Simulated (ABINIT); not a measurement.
# HfB (Fm-3m) in ABINIT: equation of state

Aim: energy against volume of HfB in PBEsol, for its equilibrium volume and stiffness.

Everything below comes from runs of ABINIT 10.8.3 (patched build). Logs are shortened: lines on timing, memory, paths and dates and some standing lists are left out, and cuts for length are marked. The log counts tension as positive stress, the text compression.

### 1 The structure

The structure is cubic, space group Fm-3m (No. 225). Conventional cell: a = 4.620 Å, b = 4.620 Å, c = 4.620 Å, α = 90.00°, β = 90.00°, γ = 90.00°. Around Hf (site symmetry m-3m) lie 6 B at 2.31 Å. B (site symmetry m-3m) has 6 Hf at 2.31 Å as nearest neighbours.

### 2 Equation of state, PBEsol

Input file run.abi:

```
ndtset 7
getwfk -1
scalecart1 3*0.9795861087
scalecart2 3*0.9864848297
scalecart3 3*0.9932883884
scalecart4 3*1.0000000000
scalecart5 3*1.0066227096
scalecart6 3*1.0131594038
scalecart7 3*1.0196128224

pp_dirpath "./"
pseudos "Hf.upf, B.upf"

acell 3.2668333291 3.2668333291 3.2668333291 Angstrom
rprim
     0.0000000000     0.7071067812     0.7071067812
     0.7071067812     0.0000000000     0.7071067812
     0.7071067812     0.7071067812     0.0000000000
ntypat 2
znucl 72 5
natom 2
typat 1 2
xred
     0.5000000000     0.5000000000     0.5000000000
     0.0000000000     0.0000000000     0.0000000000

ecut 38.0

kptopt 1
ngkpt 10 10 10
nshiftk 1
shiftk 0.0 0.0 0.0

ixc -116133

nband 12
occopt 3
tsmear 0.05 eV

nstep 100
tolvrs 1.0e-10

iomode 3
prtwf 1
prtden 0
prteig 0
prtebands 0
enunit 1
```

Potentials or basis: PseudoDojo NC SR PBEsol v0.4.1 standard.

Launch:

```console
> abinit run.abi > log 2>&1
```

run.abo:

```text
.Version 10.8.3 of ABINIT
 DATASET    1 : space group Fm -3 m (#225); Bravais cF (face-center cubic)
================================================================================
 Values of the parameters that define the memory need for DATASET  1.
     intxc =       0    ionmov =       0      iscf =       7    lmnmax =       8
     lnmax =       8     mgfft =      36  mpssoang =       4    mqgrid =    3001
     natom =       2  nloc_mem =       1    nspden =       1   nspinor =       1
    nsppol =       1      nsym =      48    n1xccc =    2501    ntypat =       2
    occopt =       3   xclevel =       2
       mpw =        1771          nfft =       46656          nkpt =          47
================================================================================
================================================================================
[... 61 lines left out ...]
 DATASET    7 : space group Fm -3 m (#225); Bravais cF (face-center cubic)
================================================================================
 Values of the parameters that define the memory need for DATASET  7.
     intxc =       0    ionmov =       0      iscf =       7    lmnmax =       8
     lnmax =       8     mgfft =      36  mpssoang =       4    mqgrid =    3001
     natom =       2  nloc_mem =       1    nspden =       1   nspinor =       1
    nsppol =       1      nsym =      48    n1xccc =    2501    ntypat =       2
    occopt =       3   xclevel =       2
       mpw =        1985          nfft =       46656          nkpt =          47
================================================================================
================================================================================

--------------------------------------------------------------------------------
------------- Echo of variables that govern the present computation ------------
--------------------------------------------------------------------------------
 -outvars: echo values of preprocessed input variables --------
            acell      6.1734202910E+00  6.1734202910E+00  6.1734202910E+00 Bohr
              amu      1.78490000E+02  1.08110000E+01
             ecut      3.80000000E+01 Hartree
           enunit           1
           getwfk          -1
              ixc     -116133
           jdtset        1    2    3    4    5    6    7
         kptrlatt       10    0    0      0   10    0      0    0   10
          kptrlen1     6.04739676E+01
          kptrlen2     6.08998546E+01
          kptrlen3     6.13198669E+01
          kptrlen4     6.17342029E+01
          kptrlen5     6.21430506E+01
          kptrlen6     6.25465882E+01
          kptrlen7     6.29449849E+01
            natom           2
            nband          12
           ndtset           7
            ngfft          36      36      36
             nkpt          47
            nstep         100
             nsym          48
           ntypat           2
           occopt           3
           prtden           0
        prtebands           0
           prteig           0
            rprim1     0.0000000000E+00  6.9267198023E-01  6.9267198023E-01
                       6.9267198023E-01  0.0000000000E+00  6.9267198023E-01
                       6.9267198023E-01  6.9267198023E-01  0.0000000000E+00
            rprim2     0.0000000000E+00  6.9755011263E-01  6.9755011263E-01
                       6.9755011263E-01  0.0000000000E+00  6.9755011263E-01
                       6.9755011263E-01  6.9755011263E-01  0.0000000000E+00
            rprim3     0.0000000000E+00  7.0236095512E-01  7.0236095512E-01
                       7.0236095512E-01  0.0000000000E+00  7.0236095512E-01
                       7.0236095512E-01  7.0236095512E-01  0.0000000000E+00
            rprim4     0.0000000000E+00  7.0710678120E-01  7.0710678120E-01
                       7.0710678120E-01  0.0000000000E+00  7.0710678120E-01
                       7.0710678120E-01  7.0710678120E-01  0.0000000000E+00
            rprim5     0.0000000000E+00  7.1178974407E-01  7.1178974407E-01
                       7.1178974407E-01  0.0000000000E+00  7.1178974407E-01
                       7.1178974407E-01  7.1178974407E-01  0.0000000000E+00
            rprim6     0.0000000000E+00  7.1641188486E-01  7.1641188486E-01
                       7.1641188486E-01  0.0000000000E+00  7.1641188486E-01
                       7.1641188486E-01  7.1641188486E-01  0.0000000000E+00
            rprim7     0.0000000000E+00  7.2097514092E-01  7.2097514092E-01
                       7.2097514092E-01  0.0000000000E+00  7.2097514092E-01
                       7.2097514092E-01  7.2097514092E-01  0.0000000000E+00
          spgroup         225
           tolvrs      1.00000000E-10
           tsmear      1.83746611E-03 Hartree
            typat      1  2
           xangst1     2.2628439112E+00  2.2628439112E+00  2.2628439112E+00
                       0.0000000000E+00  0.0000000000E+00  0.0000000000E+00
           xangst2     2.2787799567E+00  2.2787799567E+00  2.2787799567E+00
                       0.0000000000E+00  0.0000000000E+00  0.0000000000E+00
           xangst3     2.2944961773E+00  2.2944961773E+00  2.2944961773E+00
                       0.0000000000E+00  0.0000000000E+00  0.0000000000E+00
           xangst4     2.3100000001E+00  2.3100000001E+00  2.3100000001E+00
                       0.0000000000E+00  0.0000000000E+00  0.0000000000E+00
           xangst5     2.3252984592E+00  2.3252984592E+00  2.3252984592E+00
                       0.0000000000E+00  0.0000000000E+00  0.0000000000E+00
           xangst6     2.3403982228E+00  2.3403982228E+00  2.3403982228E+00
                       0.0000000000E+00  0.0000000000E+00  0.0000000000E+00
           xangst7     2.3553056198E+00  2.3553056198E+00  2.3553056198E+00
                       0.0000000000E+00  0.0000000000E+00  0.0000000000E+00
            xcart1     4.2761552578E+00  4.2761552578E+00  4.2761552578E+00
                       0.0000000000E+00  0.0000000000E+00  0.0000000000E+00
            xcart2     4.3062700193E+00  4.3062700193E+00  4.3062700193E+00
                       0.0000000000E+00  0.0000000000E+00  0.0000000000E+00
            xcart3     4.3359693720E+00  4.3359693720E+00  4.3359693720E+00
                       0.0000000000E+00  0.0000000000E+00  0.0000000000E+00
            xcart4     4.3652673510E+00  4.3652673510E+00  4.3652673510E+00
                       0.0000000000E+00  0.0000000000E+00  0.0000000000E+00
            xcart5     4.3941772489E+00  4.3941772489E+00  4.3941772489E+00
                       0.0000000000E+00  0.0000000000E+00  0.0000000000E+00
            xcart6     4.4227116667E+00  4.4227116667E+00  4.4227116667E+00
                       0.0000000000E+00  0.0000000000E+00  0.0000000000E+00
            xcart7     4.4508825642E+00  4.4508825642E+00  4.4508825642E+00
                       0.0000000000E+00  0.0000000000E+00  0.0000000000E+00
             xred      5.0000000000E-01  5.0000000000E-01  5.0000000000E-01
                       0.0000000000E+00  0.0000000000E+00  0.0000000000E+00
            znucl       72.00000    5.00000

================================================================================

 chkinp: Checking input parameters for consistency, jdtset=   1.

 chkinp: Checking input parameters for consistency, jdtset=   2.

 chkinp: Checking input parameters for consistency, jdtset=   3.

 chkinp: Checking input parameters for consistency, jdtset=   4.
[... 18 lines left out ...]
 Real(R)+Recip(G) space primitive vectors, cartesian coordinates (Bohr,Bohr^-1):
 R(1)=  0.0000000  4.2761553  4.2761553  G(1)= -0.1169275  0.1169275  0.1169275
 R(2)=  4.2761553  0.0000000  4.2761553  G(2)=  0.1169275 -0.1169275  0.1169275
 R(3)=  4.2761553  4.2761553  0.0000000  G(3)=  0.1169275  0.1169275 -0.1169275
 Unit cell volume ucvol=  1.5638331E+02 bohr^3
 Angles (23,13,12)=  6.00000000E+01  6.00000000E+01  6.00000000E+01 degrees

 getcut: wavevector=  0.0000  0.0000  0.0000  ngfft=  36  36  36
         ecut(hartree)=     38.000   => boxcut(ratio)=   2.14525

--- Pseudopotential description ------------------------------------------------
- pspini: atom type   1  psp file is ./Hf.upf
12 -116133 3 -1 1656                          pspcod,pspxc,lmax,lloc,mmax
     nproj     2     2     2     2

- pspini: atom type   2  psp file is ./B.upf
12 -116133 1 -1 1534                          pspcod,pspxc,lmax,lloc,mmax
     nproj     2     2     0     0

   3.77885290E+02                                ecore*ucvol(ha*bohr**3)
--------------------------------------------------------------------------------

================================================================================

--- !BeginCycle
iteration_state: {dtset: 1, }
solver: {iscf: 7, nstep: 100, nline: 4, wfoptalg: 0, }
tolerances: {tolvrs: 1.00E-10, }
...

     iter   Etot(hartree)      deltaE(h)  residm     vres2
 ETOT  1  -59.266315453666    -5.927E+01 3.175E-01 2.543E+02
 ETOT  2  -59.320050152462    -5.373E-02 4.203E-02 7.248E+01
 ETOT  3  -59.330674461071    -1.062E-02 8.971E-03 1.505E-01
 ETOT  4  -59.330701465082    -2.700E-05 1.647E-03 2.083E-03
 ETOT  5  -59.330701819180    -3.541E-07 3.580E-04 6.677E-05
 ETOT  6  -59.330701830198    -1.102E-08 1.326E-03 2.166E-07
 ETOT  7  -59.330701830233    -3.517E-11 6.892E-04 9.871E-09
 ETOT  8  -59.330701830234    -4.405E-13 2.293E-03 7.974E-12
[... 956 lines left out ...]
 Cartesian components of stress tensor (hartree/bohr^3)
  sigma(1 1)= -3.55521769E-04  sigma(3 2)=  0.00000000E+00
  sigma(2 2)= -3.55521769E-04  sigma(3 1)=  0.00000000E+00
  sigma(3 3)= -3.55521769E-04  sigma(2 1)=  0.00000000E+00

-Cartesian components of stress tensor (GPa)         [Pressure=  1.0460E+01 GPa]
- sigma(1 1)= -1.04598116E+01  sigma(3 2)=  0.00000000E+00
- sigma(2 2)= -1.04598116E+01  sigma(3 1)=  0.00000000E+00
- sigma(3 3)= -1.04598116E+01  sigma(2 1)=  0.00000000E+00

== END DATASET(S) ==============================================================
================================================================================

 -outvars: echo values of variables after computation  --------
            acell      6.1734202910E+00  6.1734202910E+00  6.1734202910E+00 Bohr
           etotal1    -5.9330701830E+01
           etotal2    -5.9335199693E+01
           etotal3    -5.9338967096E+01
           etotal4    -5.9342067666E+01
           etotal5    -5.9344559374E+01
           etotal6    -5.9346494191E+01
           etotal7    -5.9347919829E+01
            fcart1    -0.0000000000E+00 -0.0000000000E+00 -0.0000000000E+00
                      -0.0000000000E+00 -0.0000000000E+00 -0.0000000000E+00
            fcart2    -0.0000000000E+00 -0.0000000000E+00 -0.0000000000E+00
                      -0.0000000000E+00 -0.0000000000E+00 -0.0000000000E+00
            fcart3    -0.0000000000E+00 -0.0000000000E+00 -0.0000000000E+00
                      -0.0000000000E+00 -0.0000000000E+00 -0.0000000000E+00
            fcart4    -0.0000000000E+00 -0.0000000000E+00 -0.0000000000E+00
                      -0.0000000000E+00 -0.0000000000E+00 -0.0000000000E+00
            fcart5    -0.0000000000E+00 -0.0000000000E+00 -0.0000000000E+00
                      -0.0000000000E+00 -0.0000000000E+00 -0.0000000000E+00
            fcart6    -0.0000000000E+00 -0.0000000000E+00 -0.0000000000E+00
                      -0.0000000000E+00 -0.0000000000E+00 -0.0000000000E+00
            fcart7    -0.0000000000E+00 -0.0000000000E+00 -0.0000000000E+00
                      -0.0000000000E+00 -0.0000000000E+00 -0.0000000000E+00
            rprim1     0.0000000000E+00  6.9267198023E-01  6.9267198023E-01
[... 30 lines left out ...]
           strten6    -5.0185625812E-04 -5.0185625812E-04 -5.0185625812E-04
                       0.0000000000E+00  0.0000000000E+00  0.0000000000E+00
           strten7    -3.5552176853E-04 -3.5552176853E-04 -3.5552176853E-04
                       0.0000000000E+00  0.0000000000E+00  0.0000000000E+00
           xangst1     2.2628439112E+00  2.2628439112E+00  2.2628439112E+00
                       0.0000000000E+00  0.0000000000E+00  0.0000000000E+00
           xangst2     2.2787799567E+00  2.2787799567E+00  2.2787799567E+00
                       0.0000000000E+00  0.0000000000E+00  0.0000000000E+00
           xangst3     2.2944961773E+00  2.2944961773E+00  2.2944961773E+00
                       0.0000000000E+00  0.0000000000E+00  0.0000000000E+00
           xangst4     2.3100000001E+00  2.3100000001E+00  2.3100000001E+00
                       0.0000000000E+00  0.0000000000E+00  0.0000000000E+00
           xangst5     2.3252984592E+00  2.3252984592E+00  2.3252984592E+00
                       0.0000000000E+00  0.0000000000E+00  0.0000000000E+00
           xangst6     2.3403982228E+00  2.3403982228E+00  2.3403982228E+00
                       0.0000000000E+00  0.0000000000E+00  0.0000000000E+00
           xangst7     2.3553056198E+00  2.3553056198E+00  2.3553056198E+00
                       0.0000000000E+00  0.0000000000E+00  0.0000000000E+00
             xred      5.0000000000E-01  5.0000000000E-01  5.0000000000E-01
                       0.0000000000E+00  0.0000000000E+00  0.0000000000E+00
 Calculation completed.
```

Run time: 2 min. Hardware: 1 thread of Intel Xeon 6975P-C (Granite Rapids), shared host; peak memory 0.1 GiB.

What came out:

* Equilibrium volume: 13.78 Å³/atom (rough: see the caveat)
* Bulk modulus: 179 GPa (rough)

Energy against volume, from the lowest point:
| volume (Å³/atom) | energy (meV/atom) |
| --- | --- |
| 11.587 | 234.26 |
| 11.833 | 173.07 |
| 12.080 | 121.81 |
| 12.326 | 79.62 |
| 12.573 | 45.72 |
| 12.819 | 19.40 |
| 13.066 | 0.00 |

Caveat: pressures at fixed basis lie under the slope of the energies; the minimum lies near or beyond the end of the volumes run.
